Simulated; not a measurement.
# Cd₂SeS: a line through a two-coordinate scan, part 2 of 2

How does the energy of Cd2SeS (P3m1, No. 156; 4 atoms in the cell) vary with shift of Cd2 along [0 0 1], at volume per atom at fixed shape = 25.62 Å³?

DFT PBE, scalar-relativistic, plane waves, PAW. The steps go on from the part before.

### 6 Grid point (0.154 Å, 25.62 Å³)

File input.yaml:

```yaml
crystal:
  lattice:
    - [4.1693560699, 0.0, 0.0]
    - [-2.084678035, 3.610768274, 0.0]
    - [0.0, 0.0, 6.8066999805]
  atoms:
    - { symbol: Cd, position: [0.0, 0.0, 0.4891501312] }
    - { symbol: Cd, position: [0.3333333333, 0.6666666667, 0.032468436] }
    - { symbol: Se, position: [0.3333333333, 0.6666666667, 0.6263678731] }
    - { symbol: S, position: [0.0, 0.0, 0.122017238] }
basis:
  ecutwfc: 420
kpoints:
  mp_grid: { grid: [9, 9, 4] }
hamiltonian:
  xc: pbe
  pseudopotentials: { kind: paw }
scf:
  occupations: { method: gaussian, width: 0.05 }
output:
  forces: true
  stress: true
  eigenvalues: true
  write_density: true
  write_potential: true
  elf: true
  volumetric_format: npy
```

The run is started by

```
$ dft run input.yaml --threads 1 --pin off --max-ram 2048MiB --backend cpu --events-out ev --progress --plain --runs-dir out
```

The program printed:

```text
Warning: RAYON_NUM_THREADS=1 ignored (pool sized by the plan → 1); use --threads N
Engine: dft, aarch64-unknown-linux-gnu
Pseudopotentials: kind: paw
Pseudopotential: Cd, paw, valence charge 20, recommended cutoff 420 eV (normal), Cd.paw
Pseudopotential: Se, paw, valence charge 16, recommended cutoff 420 eV (normal), Se.paw
Pseudopotential: S, paw, valence charge 6, recommended cutoff 420 eV (normal), S.paw
Functional definition: PBE
  parameter kappa = 0.804
  parameter beta = 0.06672455060314922
  exchange = pbe_x(kappa = kappa, mu = beta*pi^2/3)
  correlation = pbe_c(beta = beta)
Crystal: 4 atoms, lattice volume = 102.472 Å³
Basis set: ecut = 420 eV, 1985 PW (Γ), exchange–correlation on 60×60×96 points (8 copies of the dense FFT grid, shifted against one another)
Bands: 38, of which v1, the nominal top of the filled ones, is band 31 counted from 1 (30 counted from 0)
Symmetry: 6 space group operations
Space group: P3m1 (ITA 156), of the structure as read, at distance tolerance 4.7e-5 Å
k-points: 43 of 324 (time reversal used)
Non-local potential: Cd, projectors of the file, l = 0: 3, l = 1: 2, l = 2: 2, l = 3: 1
Non-local potential: Se, projectors of the file, l = 0: 2, l = 1: 2, l = 2: 3, l = 3: 1
Non-local potential: S, projectors of the file, l = 0: 2, l = 1: 2, l = 2: 2
PAW form: soft (Blöchl's): semilocal exchange-correlation on the pseudo side does not see the compensation charge
PAW one-centre angular grid: Cd, 590 points (default); XC on 64 Gauss nodes
PAW one-centre angular grid: Se, 590 points (default); XC on 64 Gauss nodes
PAW one-centre angular grid: S, 110 points (default); XC on 64 Gauss nodes
Initial density: superposition of atomic densities (neutral atoms: chi_scale 0, normalization atom), corrected by the library's trained network
Initial wavefunctions: pseudopotential atomic-orbital guess
Functional: x = pbe(κ = 0.804, μ = 0.2195149727645171), c = pbe(β = 0.06672455060314922)
SCF iter   1: F=—  HF=-22882.408483 eV  |F-HF|=—  |Δ(HF+E_count)|=         —  Δρ=8.12e-4  dr2=1.35e-3  ethr=1.77e-3  ⟨swp⟩=6.6  Hψ=6345  notcnv=0  defer=9
preconditioner: auto → Resta (q_TF=auto, 2.509 Å⁻¹)  ε∞=4.3  [insulator: Δε(μ)=0.685 eV  Ē_g=12.053 eV  σ=0.050 eV  W_gap=1.00  n_scr=22 (ndim 8)  ℏωp=22.0 eV  f_vac=0.154  D(μ)=0.00/eV (n_scr^D=0)  ε∞_Penn≈4.3]
SCF iter   2: F=—  HF=-22882.409786 eV  |F-HF|=—  |Δ(HF+E_count)|=   1.30e-3  Δρ=4.17e-4  dr2=3.08e-4  ethr=2.17e-6  ⟨swp⟩=2.0  Hψ=2761  notcnv=0  defer=19
SCF iter   3: F=—  HF=-22882.409819 eV  |F-HF|=—  |Δ(HF+E_count)|=   3.31e-5  Δρ=1.52e-4  dr2=2.51e-5  ethr=4.96e-7  ⟨swp⟩=2.0  Hψ=2301  notcnv=0  defer=19
SCF iter   4: F=—  HF=-22882.409846 eV  |F-HF|=—  |Δ(HF+E_count)|=   2.73e-5  Δρ=6.56e-5  dr2=4.38e-6  ethr=4.04e-8  ⟨swp⟩=2.0  Hψ=2194  notcnv=0  defer=19
SCF iter   5: F=—  HF=-22882.409852 eV  |F-HF|=—  |Δ(HF+E_count)|=   5.25e-6  Δρ=2.31e-5  dr2=5.96e-7  ethr=7.06e-9  ⟨swp⟩=2.2  Hψ=2178  notcnv=0  defer=19
SCF iter   6: F=-22882.409852 eV  HF=-22882.409852 eV  |F-HF|=6.07e-8  |Δ(HF+E_count)|=   6.00e-7  Δρ=6.75e-6  dr2=5.92e-8  ethr=1.61e-10  ⟨swp⟩=12.0  Hψ=11793  notcnv=0
SCF 1 converged in 6 iterations: F = -22882.409852 eV  dr2 = 5.92e-8
SCF converged after 6 iterations
Free energy (F): -22882.409852 eV
Harris-Foulkes:  -22882.409852 eV  (|F-HF|=6.07e-8)
Internal energy: -22882.409852 eV  (E = F + TS)
E sigma→0 (E₀):  -22882.409852 eV
Fermi energy:    8.254106 eV
--- Per-component energies (eV) ---
  E_band       = -1372.022905
  E_kinetic    = 1237.780606
  E_local      = -10421.908661  (includes V_loc(G=0)·N_el)
  E_nonlocal   = -500.361549
  E_hartree    = 4904.334711
  E_xc         = -556.041533
  E_vxc        = -630.550364  (∫ρ·V_xc dr)
  E_paw        = -10678.048522  (= ΣΔE_a)
  E_vpaw       = -865.669536  (= ΣTr[D̂ρ^β])
  E_aug_tail   = -0.000537  (compensation charges beyond the density's cutoff)
  E_ewald      = -6868.164367
  E_smearing   = -0.000000  (= −TS)
  E_closure    = 0.000000  (closes the sum)
  Σ components = -22882.409852   (vs F -22882.409852, Δ=0.00e0)
--- Forces (eV/Å), atoms counted from 1 ---
  atom   1  Cd    -0.00000000     0.00000000     0.19195742
  atom   2  Cd     0.00000000     0.00000000    -0.70257768
  atom   3  Se    -0.00000000     0.00000000     0.51083952
  atom   4  S     -0.00000000     0.00000000    -0.00022519
  max |Σ_I F_I| component: 5.92e-6 eV/Å
--- Stress (GPa, compression-positive) ---
        5.875049       0.000000      -0.000000
        0.000000       5.875049       0.000000
       -0.000000       0.000000       3.471309
  P = ⅓ Tr σ = 5.0738 GPa (50.738 kbar)
--- Band table (eV; the first three rows and the last of 43) ---
  k-point 0: bands = ["-94.0409", "-93.7182", "-55.1193", "-55.1104", "-55.1104", "-54.7915", "-54.7915", "-54.7876", "-38.6556", "-38.6551", "-38.6551", "-38.6504", "-38.6504", "-5.1251", "-4.4755", "-0.4925", "-0.4925", "-0.2287", "-0.0381", "-0.0381", "0.0355", "0.0355", "0.3396", "0.3396", "0.5757", "3.2333", "6.6940", "6.6940", "7.5902", "7.9001", "7.9001", "8.6056", "10.2147", "13.7572", "13.7572", "14.2006", "14.9694", "14.9694"]
  k-point 1: bands = ["-94.0409", "-93.7182", "-55.1193", "-55.1104", "-55.1104", "-54.7915", "-54.7915", "-54.7876", "-38.6556", "-38.6551", "-38.6551", "-38.6504", "-38.6504", "-5.0888", "-4.5090", "-0.4929", "-0.4929", "-0.1957", "-0.0515", "-0.0515", "0.0502", "0.0502", "0.3381", "0.3381", "0.3512", "3.8027", "6.5480", "6.7474", "6.7474", "7.8332", "7.8332", "9.4755", "10.3754", "13.6429", "13.8087", "13.8087", "14.7082", "14.7082"]
  k-point 2: bands = ["-94.0409", "-93.7182", "-55.1193", "-55.1104", "-55.1104", "-54.7914", "-54.7914", "-54.7876", "-38.6556", "-38.6551", "-38.6551", "-38.6504", "-38.6504", "-5.0473", "-4.5480", "-0.4932", "-0.4932", "-0.1230", "-0.0621", "-0.0621", "0.0622", "0.0622", "0.1213", "0.3365", "0.3365", "4.8014", "5.3800", "6.8081", "6.8081", "7.7591", "7.7591", "9.9622", "10.6411", "13.3548", "13.9177", "13.9177", "14.0126", "14.4166"]
  k-point 42: bands = ["-94.0409", "-93.7182", "-55.1192", "-55.1107", "-55.1107", "-54.7918", "-54.7917", "-54.7876", "-38.6556", "-38.6552", "-38.6551", "-38.6504", "-38.6504", "-4.7206", "-4.2048", "-0.2370", "-0.1604", "-0.1411", "-0.0206", "0.0882", "0.1286", "0.2461", "0.3121", "0.6787", "0.7800", "3.1788", "3.6541", "4.6001", "5.4451", "6.3160", "6.8124", "11.6469", "11.9285", "13.3705", "13.3878", "14.0409", "14.7897", "16.5895"]
```

Run time: 35 s. Hardware: 1 thread of Arm Neoverse N1, shared host; peak memory 0.39 GiB.

Density in a lattice plane of the grid's cell (edges 4.17 and 6.81 Å, at 0.667 of the third edge), which holds Cd and Se.

Values in e/Å³, 12 rows by 8 columns:
```
 0.07  0.26  1.32  1.85  0.47  0.10  0.04  0.04
 0.04  0.12  0.26  0.30  0.17  0.06  0.02  0.02
 0.08  0.30  0.75  0.90  0.43  0.13  0.04  0.03
 0.17  0.71  9.33 17.86  1.51  0.27  0.08  0.07
 0.23  0.75  8.62 16.35  1.48  0.32  0.15  0.14
 0.18  0.34  0.67  0.80  0.44  0.21  0.19  0.21
 0.10  0.10  0.14  0.14  0.11  0.09  0.13  0.14
 0.05  0.04  0.04  0.04  0.04  0.05  0.07  0.07
 0.08  0.06  0.07  0.08  0.06  0.07  0.10  0.10
 0.16  0.21  0.71  0.94  0.31  0.16  0.20  0.21
 0.23  0.94  9.55 13.86  2.41  0.27  0.23  0.24
 0.16  1.18 12.92 18.74  3.23  0.23  0.13  0.12
```
Columns run along the first of these edges and rows up along the second, over one cell in 8 and 12 even steps from the bottom left corner. Atoms in the plane (fractional): Cd at (0.33, 0.03), Se at (0.33, 0.63).

ELF in the same plane.

Ten even steps from '0' (0.02) to '9' (0.86):
```
11245653111221
01122321110000
01222222100000
14678876420000
37899998751001
58987789862002
68962258873112
58962158962112
37987689852111
25888888631111
13577776421121
11234432111111
00000000001111
10000000001121
21001100123443
42112211135665
42134432136776
31256753126776
21469974224675
22469974213453
```
Columns run along the first of these edges and rows up along the second, over one cell in 14 and 20 even steps from the bottom left corner. Atoms in the plane (fractional): Cd at (0.33, 0.03), Se at (0.33, 0.63).

Both are smooth fields of the valence electrons: close to the nuclei they are not physical.

The highest ELF values outside the cores: 0.88 in the shell around S, 0.8 Å from S; 0.82 in the shell around Se, 0.8 Å from Se.

On the map this point reads 46 meV/atom.

### 7 Grid point (0.308 Å, 25.62 Å³)

input.yaml: that of step 6 with these lines changed.

```diff
@@ -7,3 +7,3 @@
     - { symbol: Cd, position: [0.0, 0.0, 0.4891501312] }
-    - { symbol: Cd, position: [0.3333333333, 0.6666666667, 0.032468436] }
+    - { symbol: Cd, position: [0.3333333333, 0.6666666667, 0.0544731143] }
     - { symbol: Se, position: [0.3333333333, 0.6666666667, 0.6263678731] }
@@ -23,5 +23 @@
   eigenvalues: true
-  write_density: true
-  write_potential: true
-  elf: true
-  volumetric_format: npy
```

The run is started by

```
$ dft run input.yaml --threads 1 --pin off --max-ram 2048MiB --backend cpu --events-out ev --progress --plain --runs-dir out
```

The program printed (excerpt; [...] marks lines left out):

```text
Warning: RAYON_NUM_THREADS=1 ignored (pool sized by the plan → 1); use --threads N
[...]
Pseudopotentials: kind: paw
Pseudopotential: Cd, paw, valence charge 20, recommended cutoff 420 eV (normal), Cd.paw
Pseudopotential: Se, paw, valence charge 16, recommended cutoff 420 eV (normal), Se.paw
Pseudopotential: S, paw, valence charge 6, recommended cutoff 420 eV (normal), S.paw
Functional definition: PBE
[...]
Crystal: 4 atoms, lattice volume = 102.472 Å³
Basis set: ecut = 420 eV, 1985 PW (Γ), exchange–correlation on 60×60×96 points (8 copies of the dense FFT grid, shifted against one another)
Bands: 38, of which v1, the nominal top of the filled ones, is band 31 counted from 1 (30 counted from 0)
Symmetry: 6 space group operations
Space group: P3m1 (ITA 156), of the structure as read, at distance tolerance 4.7e-5 Å
k-points: 43 of 324 (time reversal used)
[...]
SCF iter   1: F=—  HF=-22882.274741 eV  |F-HF|=—  |Δ(HF+E_count)|=         —  Δρ=9.18e-4  dr2=1.86e-3  ethr=1.77e-3  ⟨swp⟩=6.7  Hψ=6397  notcnv=0  defer=9
[...]
SCF iter   6: F=-22882.275974 eV  HF=-22882.275974 eV  |F-HF|=7.51e-8  |Δ(HF+E_count)|=   5.05e-7  Δρ=6.65e-6  dr2=5.80e-8  ethr=1.61e-10  ⟨swp⟩=6.6  Hψ=6801  notcnv=0
[...]
SCF converged after 6 iterations
Free energy (F): -22882.275974 eV
[...]
E sigma→0 (E₀):  -22882.275974 eV
Fermi energy:    8.269089 eV
[...]
--- Forces (eV/Å), atoms counted from 1 ---
  atom   1  Cd    -0.00000000     0.00000000     0.40500329
  atom   2  Cd     0.00000000    -0.00000000    -1.02924778
  atom   3  Se    -0.00000000     0.00000000     0.66105463
  atom   4  S     -0.00000000     0.00000000    -0.03681106
[...]
--- Stress (GPa, compression-positive) ---
        6.815867       0.000000      -0.000000
        0.000000       6.815867       0.000000
       -0.000000       0.000000       2.855606
  P = ⅓ Tr σ = 5.4958 GPa (54.958 kbar)
--- Band table (eV; the first three rows and the last of 43) ---
[...]
```

Wall time 25 s (1 thread of Arm Neoverse N1, shared host); peak memory 0.4 GiB.

On the map this point reads 79 meV/atom.

### 8 Results

The summary covers parts 1 to 2.

```
shift of Cd2 along [0 0 1], its symmetry partners moved as symmetry demands (measured in the relaxed cell) (Å)  step  energy (meV/atom)  slope (meV/atom per Å)  pressure (GPa)  band gap on the k-mesh (eV)  largest force on an atom (eV/Å)
                                                                                                        −0.308     3                141                    −846            6.55                         0.97                             3.48
                                                                                                        −0.154     4                 54                    −318            5.30                         0.96                             1.31
                                                                                                         0.000     5                 32                      −5            4.93                         0.87                             0.08
                                                                                                         0.154     6                 46                     171            5.07                         0.70                             0.70
                                                                                                         0.308     7                 79                     250            5.50                         0.51                             1.03
```

Energies count from the relaxed crystal. Slopes come from the forces (and the stress, where the cell changes), not from differences of energies.

In words: Along the line the energy is lowest at 0.000 Å, 32 meV/atom from the zero. A fit to energies and slopes at the lowest point and its two neighbours puts the minimum at 0.0031 Å, with a curvature of about 1500 meV/atom per Å². The well is lopsided: two grid steps out, the energy rises by 109 meV/atom towards smaller values and 48 meV/atom towards larger ones. The highest point computed, at −0.308 Å, lies 109 meV/atom above the lowest. This is one cut through a surface in two coordinates; the map's lowest point lies off it. A rigid map gives upper bounds: relaxing the other coordinates can only lower a point.

These are semilocal Kohn-Sham gaps, which aren't the measured quantity. Such gaps usually fall short of the measured ones.
